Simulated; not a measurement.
# BaTiO3: a scan of the volume, part 3 of 4

This session on BaTiO3 sets out to follow energy and moments against volume.

DFT PBE+U, scalar-relativistic, plane waves, PAW. The steps go on from the part before.

## (5) V/V0 = 1.2, start: large parallel starting moments

The input, input.yaml:

```yaml
crystal:
  lattice:
    - [3.0048457984, 1.7348485306, 2.4629573543]
    - [-3.0048457984, 1.7348485306, 2.4629573543]
    - [0.0, -3.4696970611, 2.4629573543]
  atoms:
    - { symbol: Ba, position: [0.0, 0.0, 0.0] }
    - { symbol: Ti, position: [0.514, 0.514, 0.514], spin: 2.5 }
    - { symbol: O, position: [0.4916, 0.4916, 0.9815] }
    - { symbol: O, position: [0.4916, 0.9815, 0.4916] }
    - { symbol: O, position: [0.9815, 0.4916, 0.4916] }
basis:
  ecutwfc: 420
kpoints:
  mp_grid: { grid: [6, 6, 6] }
hamiltonian:
  xc: pbe
  hubbard: { sites: [{ species: Ti, l: d, u_eff: 4.0 }] }
scf:
  occupations: { method: gaussian, width: 0.02 }
output:
  forces: true
  stress: true
  eigenvalues: true
  populations: true
magnetization:
  spin_polarized: true
```

Started as:

```console
> dft run input.yaml --threads 1 --pin off --max-ram 2560MiB --backend cpu --events-out ev --progress --plain --runs-dir out
```

The program printed:

```text
Warning: where an SCF of this run starts from atoms to list the orders of its open shells, Ti (site 1, from 0) starts with 2.00 μB on its 3d shell, in the place of the 2.50 μB that the deck gives it: its open shells can hold no more by Hund's first rule. To start from spheres of the given moment, type scf.initial_density.shell_occupations: []
Warning: RAYON_NUM_THREADS=1 ignored (pool sized by the plan → 1); use --threads N
Ba: projections on atomic orbitals take those of the free atom [Kr 4d10] 5s2 5p6 6s2, of charge +0.00 (hamiltonian.pseudopotentials.projection_atoms); the dataset's partial waves leave at most 9.7e-6 of an orbital's norm unspanned inside its sphere
Ti: projections on atomic orbitals take those of the free atom [Ne] 3s2 3p6 3d2 4s2, of charge +0.00 (hamiltonian.pseudopotentials.projection_atoms); the dataset's partial waves leave at most 4.1e-7 of an orbital's norm unspanned inside its sphere
O: projections on atomic orbitals take those of the free atom [He] 2s2 2p4, of charge +0.00 (hamiltonian.pseudopotentials.projection_atoms); the dataset's partial waves leave at most 1.9e-8 of an orbital's norm unspanned inside its sphere
Engine: dft, x86_64-unknown-linux-gnu
Pseudopotentials: kind: paw
Pseudopotential: Ba, paw, valence charge 10, recommended cutoff 420 eV (normal), Ba.paw
Pseudopotential: Ti, paw, valence charge 12, recommended cutoff 420 eV (normal), Ti.paw
Pseudopotential: O, paw, valence charge 6, recommended cutoff 420 eV (normal), O.paw
Functional definition: PBE
  parameter kappa = 0.804
  parameter beta = 0.06672455060314922
  exchange = pbe_x(kappa = kappa, mu = beta*pi^2/3)
  correlation = pbe_c(beta = beta)
Crystal: 5 atoms, lattice volume = 77.036 Å³
Basis set: ecut = 420 eV, 1503 PW (Γ), exchange–correlation on 60×60×60 points (8 copies of the dense FFT grid, shifted against one another)
Bands: 27, of which v1, the nominal top of the filled ones, is band 20 counted from 1 (19 counted from 0)
Symmetry: 6 space group operations
Space group: R3m (ITA 160), of the structure as read, at distance tolerance 4.3e-5 Å
Magnetic group: BNS 160.65 (UNI 1295), of the structure as read, at distance tolerance 4.3e-5 Å
k-points: 32 of 216 (time reversal used)
Non-local potential: Ba, projectors of the file, l = 0: 3, l = 1: 2, l = 2: 2, l = 3: 2
Non-local potential: Ti, projectors of the file, l = 0: 3, l = 1: 2, l = 2: 3, l = 3: 1
Non-local potential: O, projectors of the file, l = 0: 2, l = 1: 2, l = 2: 1
PAW form: soft (Blöchl's): semilocal exchange-correlation on the pseudo side does not see the compensation charge
PAW one-centre angular grid: Ba, 194 points (default); XC on 64 Gauss nodes
PAW one-centre angular grid: Ti, 590 points (default); XC on 64 Gauss nodes
PAW one-centre angular grid: O, 110 points (default); XC on 64 Gauss nodes
Initial density: superposition of atomic densities (chi_scale 0.1, normalization cell, long waves kept (reshape's long-wave potential 0.00 eV rms))
Starting moments: Σ|m| = 2.5 μB on 1 of 5 sites
Initial wavefunctions: pseudopotential atomic-orbital guess
Functional: x = pbe(κ = 0.804, μ = 0.2195149727645171), c = pbe(β = 0.06672455060314922)
SCF iter   1: F=—  HF=-10154.573613 eV  |F-HF|=—  |Δ(HF+E_count)|=         —  Δρ=8.43e-2 (↑8.43e-2 ↓5.54e-2)  dr2=2.86e0  dr2_m=3.10e0  M=0.000 μB ∫|m|=1.089 μB  β_m=0.30  ethr=3.10e-3  ⟨swp⟩=9.2  Hψ=10068  notcnv=0
preconditioner: auto → Resta (q_TF=auto, 2.446 Å⁻¹)  ε∞=5.0  [insulator: Δε(μ)=1.568 eV  Ē_g=11.577 eV  σ=0.020 eV  W_gap=1.00  n_scr=18 (ndim 8)  ℏωp=23.2 eV  f_vac=0.000  D(μ)=0.00/eV (n_scr^D=0)  ε∞_Penn≈5.0]
spin=Collinear: Resta preconditioning applied to the charge; magnetization (m = ρ↑ − ρ↓) channel mixes plain (no charge-response kernel on spin).
SCF iter   2: F=—  HF=-10154.884079 eV  |F-HF|=—  |Δ(HF+E_count)|=   3.10e-1  Δρ=5.74e-2 (↑5.74e-2 ↓4.24e-2)  dr2=1.33e0  dr2_m=1.58e0  M=0.000 μB ∫|m|=1.021 μB  β_m=0.30  ethr=3.10e-3  ⟨swp⟩=2.9  Hψ=3251  notcnv=0  defer=128
SCF iter   3: F=—  HF=-10155.029822 eV  |F-HF|=—  |Δ(HF+E_count)|=   1.46e-1  Δρ=3.87e-2 (↑2.45e-2 ↓3.87e-2)  dr2=2.73e-1  dr2_m=6.74e-1  M=0.000 μB ∫|m|=1.148 μB  β_m=0.30  ethr=3.10e-3  ⟨swp⟩=3.5  Hψ=4431  notcnv=0  defer=160
SCF iter   4: F=—  HF=-10155.190362 eV  |F-HF|=—  |Δ(HF+E_count)|=   1.61e-1  Δρ=2.84e-2 (↑2.84e-2 ↓2.51e-2)  dr2=1.60e-1  dr2_m=4.82e-1  M=0.000 μB ∫|m|=0.850 μB  β_m=0.30  ethr=6.82e-4  ⟨swp⟩=3.0  Hψ=3049  notcnv=0  defer=152
SCF iter   5: F=—  HF=-10155.365943 eV  |F-HF|=—  |Δ(HF+E_count)|=   1.76e-1  Δρ=2.96e-2 (↑2.96e-2 ↓1.41e-2)  dr2=3.59e-1  dr2_m=3.16e-1  M=0.000 μB ∫|m|=0.669 μB  β_m=0.30  ethr=4.01e-4  ⟨swp⟩=3.0  Hψ=3460  notcnv=0  defer=151
SCF iter   6: F=—  HF=-10155.387498 eV  |F-HF|=—  |Δ(HF+E_count)|=   2.16e-2  Δρ=1.79e-2 (↑1.79e-2 ↓1.29e-2)  dr2=3.52e-2  dr2_m=1.66e-1  M=0.000 μB ∫|m|=0.626 μB  β_m=0.30  ethr=4.01e-4  ⟨swp⟩=3.2  Hψ=3171  notcnv=0  defer=151
SCF iter   7: F=—  HF=-10155.429553 eV  |F-HF|=—  |Δ(HF+E_count)|=   4.21e-2  Δρ=1.21e-2 (↑1.12e-2 ↓1.21e-2)  dr2=1.85e-3  dr2_m=9.50e-2  M=0.000 μB ∫|m|=0.566 μB  β_m=0.30  ethr=8.80e-5  ⟨swp⟩=2.9  Hψ=2981  notcnv=0  defer=151
SCF iter   8: F=—  HF=-10155.459944 eV  |F-HF|=—  |Δ(HF+E_count)|=   3.04e-2  Δρ=9.54e-3 (↑9.23e-3 ↓9.54e-3)  dr2=1.28e-4  dr2_m=6.22e-2  M=0.000 μB ∫|m|=0.490 μB  β_m=0.30  ethr=4.63e-6  ⟨swp⟩=2.4  Hψ=3216  notcnv=0  defer=149
Mixer restart at iter 8: flushing history
spin-set hold released at iteration 8 (site moments contracting): the magnetisation degrees of freedom join the quasi-Newton model from the next iteration; the mixer history was flushed
SCF iter   9: F=—  HF=-10155.480027 eV  |F-HF|=—  |Δ(HF+E_count)|=   2.01e-2  Δρ=7.84e-3 (↑7.84e-3 ↓7.59e-3)  dr2=9.02e-5  dr2_m=4.20e-2  M=0.000 μB ∫|m|=0.423 μB  β_m=0.51  ethr=3.20e-7  ⟨swp⟩=2.6  Hψ=3178  notcnv=0  defer=149
SCF iter  10: F=—  HF=-10155.522762 eV  |F-HF|=—  |Δ(HF+E_count)|=   4.27e-2  Δρ=4.13e-3 (↑1.23e-3 ↓4.13e-3)  dr2=7.35e-3  dr2_m=5.00e-3  M=0.000 μB ∫|m|=0.182 μB  β_m=0.59  ethr=2.25e-7  ⟨swp⟩=3.4  Hψ=4285  notcnv=0  defer=149
SCF iter  11: F=—  HF=-10155.527404 eV  |F-HF|=—  |Δ(HF+E_count)|=   4.64e-3  Δρ=1.93e-3 (↑1.93e-3 ↓1.05e-3)  dr2=8.64e-4  dr2_m=1.51e-3  M=0.000 μB ∫|m|=0.078 μB  β_m=0.78  ethr=2.25e-7  ⟨swp⟩=3.0  Hψ=3910  notcnv=0  defer=144
SCF iter  12: F=—  HF=-10155.528604 eV  |F-HF|=—  |Δ(HF+E_count)|=   1.20e-3  Δρ=4.90e-4 (↑3.82e-4 ↓4.90e-4)  dr2=9.20e-5  dr2_m=1.13e-4  M=0.000 μB ∫|m|=0.023 μB  β_m=0.82  ethr=2.25e-7  ⟨swp⟩=2.5  Hψ=3345  notcnv=0  defer=144
SCF iter  13: F=—  HF=-10155.528696 eV  |F-HF|=—  |Δ(HF+E_count)|=   9.25e-5  Δρ=1.56e-4 (↑1.56e-4 ↓4.61e-5)  dr2=1.73e-5  dr2_m=3.19e-6  M=0.000 μB ∫|m|=0.004 μB  β_m=0.73  ethr=2.25e-7  ⟨swp⟩=2.0  Hψ=3187  notcnv=0  defer=144
SCF iter  14: F=—  HF=-10155.528694 eV  |F-HF|=—  |Δ(HF+E_count)|=   2.40e-6  Δρ=1.99e-5 (↑1.33e-5 ↓1.99e-5)  dr2=5.92e-8  dr2_m=1.73e-7  M=0.000 μB ∫|m|=0.001 μB  β_m=0.87  ethr=2.50e-10  ⟨swp⟩=13.0  Hψ=11440  notcnv=0
iter 15 did not close the SCF: its close was put off for a magnetic moment that had not settled (scf_convergence_deferred on its scf_iter line)
SCF iter  15: F=-10155.528694 eV  HF=-10155.528694 eV  |F-HF|=5.34e-9  |Δ(HF+E_count)|=   3.64e-7  Δρ=3.40e-6 (↑3.40e-6 ↓2.82e-6)  dr2=3.75e-9  dr2_m=6.20e-9  M=0.000 μB ∫|m|=0.000 μB  β_m=0.93  ethr=1.48e-10  ⟨swp⟩=5.0  Hψ=7098  notcnv=0
iter 16 did not close the SCF: its close was put off for a magnetic moment that had not settled (scf_convergence_deferred on its scf_iter line)
SCF iter  16: F=-10155.528694 eV  HF=-10155.528694 eV  |F-HF|=1.64e-9  |Δ(HF+E_count)|=   1.28e-8  Δρ=1.03e-6 (↑1.03e-6 ↓7.90e-7)  dr2=2.30e-9  dr2_m=1.75e-10  M=0.000 μB ∫|m|=0.000 μB  β_m=0.97  ethr=9.39e-12  ⟨swp⟩=1.2  Hψ=4882  notcnv=0
SCF iter  17: F=-10155.528694 eV  HF=-10155.528694 eV  |F-HF|=0.00e0  |Δ(HF+E_count)|=  2.31e-10  Δρ=1.75e-7 (↑1.30e-7 ↓1.75e-7)  dr2=2.43e-11  dr2_m=1.13e-11  M=0.000 μB ∫|m|=0.000 μB  ethr=5.74e-12  ⟨swp⟩=1.0  Hψ=4609  notcnv=0
SCF 1 converged in 17 iterations: F = -10155.528694 eV  dr2 = 2.43e-11
Symmetry: 1 space group operations
k-points: 112 of 216 (time reversal used)
Starting moments: Σ|m| = 2 μB on 1 of 5 sites
SCF iter   1: F=—  HF=-10155.277530 eV  |F-HF|=—  |Δ(HF+E_count)|=         —  Δρ=6.33e-2 (↑6.33e-2 ↓3.21e-2)  dr2=3.22e0  dr2_m=1.25e0  M=0.000 μB ∫|m|=0.918 μB  β_m=0.30  ethr=3.10e-3  ⟨swp⟩=9.1  Hψ=35183  notcnv=0
preconditioner: auto → Resta (q_TF=auto, 2.446 Å⁻¹)  ε∞=5.0  [insulator: Δε(μ)=1.890 eV  Ē_g=11.633 eV  σ=0.020 eV  W_gap=1.00  n_scr=18 (ndim 8)  ℏωp=23.2 eV  f_vac=0.000  D(μ)=0.00/eV (n_scr^D=0)  ε∞_Penn≈5.0]
spin=Collinear: Resta preconditioning applied to the charge; magnetization (m = ρ↑ − ρ↓) channel mixes plain (no charge-response kernel on spin).
SCF iter   2: F=—  HF=-10155.227722 eV  |F-HF|=—  |Δ(HF+E_count)|=   4.98e-2  Δρ=4.14e-2 (↑4.14e-2 ↓2.56e-2)  dr2=1.37e0  dr2_m=6.09e-1  M=0.000 μB ∫|m|=0.891 μB  β_m=0.59  ethr=3.10e-3  ⟨swp⟩=2.8  Hψ=10544  notcnv=0  defer=511
SCF iter   3: F=—  HF=-10155.457922 eV  |F-HF|=—  |Δ(HF+E_count)|=   2.30e-1  Δρ=1.23e-2 (↑1.23e-2 ↓8.00e-3)  dr2=1.22e-1  dr2_m=5.14e-2  M=0.000 μB ∫|m|=0.510 μB  β_m=0.66  ethr=3.10e-3  ⟨swp⟩=3.4  Hψ=13807  notcnv=0  defer=568
SCF iter   4: F=—  HF=-10155.514553 eV  |F-HF|=—  |Δ(HF+E_count)|=         —  Δρ=9.65e-3 (↑1.73e-3 ↓9.65e-3)  dr2=8.68e-2  dr2_m=1.49e-2  M=0.000 μB ∫|m|=0.331 μB  β_m=0.66  ethr=3.06e-4  ⟨swp⟩=2.7  Hψ=10884  notcnv=0  defer=535
Mixer restart at iter 4: flushing history
SCF iter   5: F=—  HF=-10155.538684 eV  |F-HF|=—  |Δ(HF+E_count)|=   2.41e-2  Δρ=1.02e-2 (↑1.02e-2 ↓2.97e-3)  dr2=1.41e-1  dr2_m=1.00e-2  M=0.000 μB ∫|m|=0.214 μB  β_m=0.53  ethr=2.17e-4  ⟨swp⟩=3.1  Hψ=12408  notcnv=0  defer=517
SCF iter   6: F=—  HF=-10155.518550 eV  |F-HF|=—  |Δ(HF+E_count)|=   2.01e-2  Δρ=3.89e-3 (↑2.50e-3 ↓3.89e-3)  dr2=2.86e-3  dr2_m=6.82e-3  M=0.000 μB ∫|m|=0.207 μB  β_m=0.30  ethr=2.17e-4  ⟨swp⟩=2.9  Hψ=9570  notcnv=0  defer=499
SCF iter   7: F=—  HF=-10155.524449 eV  |F-HF|=—  |Δ(HF+E_count)|=   5.90e-3  Δρ=2.21e-3 (↑1.94e-3 ↓2.21e-3)  dr2=4.76e-4  dr2_m=2.94e-3  M=0.000 μB ∫|m|=0.134 μB  β_m=0.66  ethr=7.16e-6  ⟨swp⟩=2.1  Hψ=10288  notcnv=0  defer=495
SCF iter   8: F=—  HF=-10155.528669 eV  |F-HF|=—  |Δ(HF+E_count)|=   4.22e-3  Δρ=2.79e-4 (↑1.04e-4 ↓2.79e-4)  dr2=6.31e-5  dr2_m=1.91e-5  M=0.000 μB ∫|m|=0.010 μB  β_m=0.80  ethr=1.19e-6  ⟨swp⟩=3.1  Hψ=12154  notcnv=0  defer=495
an SCF from ferromagnetic starting moments (0.00, 2.00, 0.00, 0.00, 0.00 Bohr magnetons, atom by atom) was given up at its iteration 8, 0.03 meV above the state that the run had reached, since its moments had collapsed: that state stands; the SCF set out from the atoms and, under a Hubbard term, can stand on another filling of the shells than the run's state, so that by this SCF it is not known whether that order lies lower
WARN: the starting moments were not kept: the SCF closed with an absolute magnetisation of 7.9e-6 μB, where they sum to 2.5 μB in size (1 site). That is at most 0.1 of that sum. Measured as dr2_m measures the in/out step, that magnetisation stands 1.3e-11 eV from none, at or under the dr2_threshold of 1.0e-7 eV: it is no larger than a step whose dr2_m would equal this threshold. The system may hold no moment; this SCF shows only that its start led to no more than that. To try another start: raise the starting moments (crystal.atoms[].spin, magnetization.per_species, magnetization.initial_magnetization, or on a non-collinear deck that types none of these the spinor_matrix: blocks that start its atoms; where the total moment is fixed, keep their sum and leave initial_magnetization as it is; typed ones take the place of any that the run laid by itself, positive ones on a crystal's lanthanoids without a Hubbard term where scf.initial_density.shell_occupations: [] is typed) or, if the notice of its spin-set hold's release reads "site moments contracting" or "site moments show no strong build", lengthen the hold (scf.mixing.spin_hold: { on: { confirm: 4 } }). Each may lead to a state that holds a moment. A second SCF, from the converged charge density, with the starting moments and any scf.initial_density.shell_occupations laid on it anew, would have followed, and was not run: the deck does not ask for one (magnetization.retry_lost_moments is false, the default). To let it run, set magnetization.retry_lost_moments: true and run the deck again, where that key's refused combinations let it; where memory then withholds it, that run's warning says so.
SCF converged after 17 iterations
Magnetization: 0.0000 μB (20.0000 up, 20.0000 down)
Absolute magnetization: 0.0000 μB (∫|ρ↑−ρ↓|, with the PAW one-centre terms)
Spin contamination: 0.0000 ħ² per cell (⟨S²⟩ above its minimum at these occupations)
Per-site moments (μB) at R_I (Å): [(1.797898013323302e-8, 1.222139866497131), (2.216657030249692e-6, 0.8222324692307524), (-1.0701997226665558e-6, 0.8222324692307524), (-1.0701997228405872e-6, 0.8222324692307524), (-1.0701997226517472e-6, 0.8222324692307524)]
Free energy (F): -10155.528694 eV
Harris-Foulkes:  -10155.528694 eV  (|F-HF|=0.00e0)
Internal energy: -10155.528694 eV  (E = F + TS)
E sigma→0 (E₀):  -10155.528694 eV
Fermi energy:    9.197787 eV
--- Per-component energies (eV) ---
  E_band       = -240.518041
  E_kinetic    = 953.450402
  E_local      = -2330.292720  (includes V_loc(G=0)·N_el)
  E_nonlocal   = 201.395648
  E_hartree    = 888.934829
  E_xc         = -486.997905
  E_vxc        = -539.928756  (∫ρ·V_xc dr)
  E_hubbard    = 3.307071  (on-site DFT+U / exact-exchange correction)
  E_vhub       = 2.346502  (the Hubbard potential's part of the band-sum identity)
  E_paw        = -6741.812375  (= ΣΔE_a)
  E_vpaw       = -305.366080  (= ΣTr[D̂ρ^β])
  E_aug_tail   = 0.007418  (compensation charges beyond the density's cutoff)
  E_ewald      = -2643.521063
  E_smearing   = -0.000000  (= −TS)
  E_closure    = 0.000000  (closes the sum)
  Σ components = -10155.528694   (vs F -10155.528694, Δ=0.00e0)
--- Forces (eV/Å), atoms counted from 1 ---
  atom   1  Ba    -0.00000000     0.00000000     0.15191165
  atom   2  Ti     0.00000000     0.00000000     1.17320368
  atom   3  O      0.00000000     0.66005304    -0.44170367
  atom   4  O      0.57162270    -0.33002652    -0.44170367
  atom   5  O     -0.57162270    -0.33002652    -0.44170367
  max |Σ_I F_I| component: 4.30e-6 eV/Å
--- Stress (GPa, compression-positive) ---
      -16.617598      -0.000000      -0.000000
        0.000000     -16.617598       0.000000
        0.000000       0.000000     -15.542667
  P = ⅓ Tr σ = -16.2593 GPa (-162.593 kbar)
--- Band table (eV; the first three rows and the last of 64) ---
  k-point 0 ↑: bands = ["-50.1163", "-26.2544", "-26.2213", "-26.2213", "-17.2065", "-8.3612", "-7.6500", "-7.6500", "-2.3389", "-2.3347", "-2.3347", "5.7481", "5.7481", "5.7484", "7.0660", "7.0660", "7.2301", "7.5720", "7.5880", "7.5880", "10.3227", "10.3227", "10.3979", "11.1639", "11.1639", "12.9356", "12.9356"]
  k-point 1 ↑: bands = ["-50.1162", "-26.2558", "-26.2239", "-26.2212", "-17.1957", "-8.3460", "-7.6652", "-7.6461", "-2.3158", "-2.3128", "-2.2935", "5.4275", "5.7289", "5.7364", "6.8601", "6.8647", "7.1099", "7.1973", "7.5005", "7.5494", "10.3430", "10.5180", "10.5601", "11.1684", "11.6610", "13.3035", "13.3221"]
  k-point 2 ↑: bands = ["-50.1158", "-26.2596", "-26.2283", "-26.2209", "-17.1741", "-8.3386", "-7.6694", "-7.6383", "-2.2697", "-2.2682", "-2.2117", "4.8470", "5.6674", "5.6751", "6.4561", "6.5688", "6.8316", "6.8716", "7.3172", "7.3288", "10.3800", "10.9451", "10.9847", "11.1891", "12.2491", "14.0663", "14.1821"]
  k-point 31 ↓: bands = ["-50.1155", "-26.2696", "-26.2367", "-26.2367", "-17.1018", "-7.6788", "-7.6723", "-7.6723", "-2.6898", "-2.6872", "-2.6872", "3.9419", "4.9039", "4.9039", "5.9051", "5.9051", "5.9294", "8.0592", "8.0592", "8.0730", "11.4882", "11.5811", "11.5811", "13.6461", "13.6461", "14.0327", "14.3683"]
Occupation matrices written to <dir>
--- Löwdin populations: 5 sites ---
  site symbol       q [e]    m [muB]
     0     Ba      8.2566    -0.0000
     1     Ti     10.5727     0.0000
     2      O      6.9325    -0.0000
     3      O      6.9325    -0.0000
     4      O      6.9325    -0.0000
  spilling = 0.009328 (of n_electrons = 40.000000)
```

Wall time 68 s (1 thread of Intel Xeon Platinum 8259CL at 2.50GHz (Skylake/Cascade Lake), shared host); peak memory 0.72 GiB.

Result: -2031.1057 eV/atom at zero smearing, pressure -16.26 GPa, largest force 1.173 eV/Å and a gap of 2.25 eV on the mesh. The moments have vanished. The log warns that the starting moments were lost.

[end of part 3 of 4]
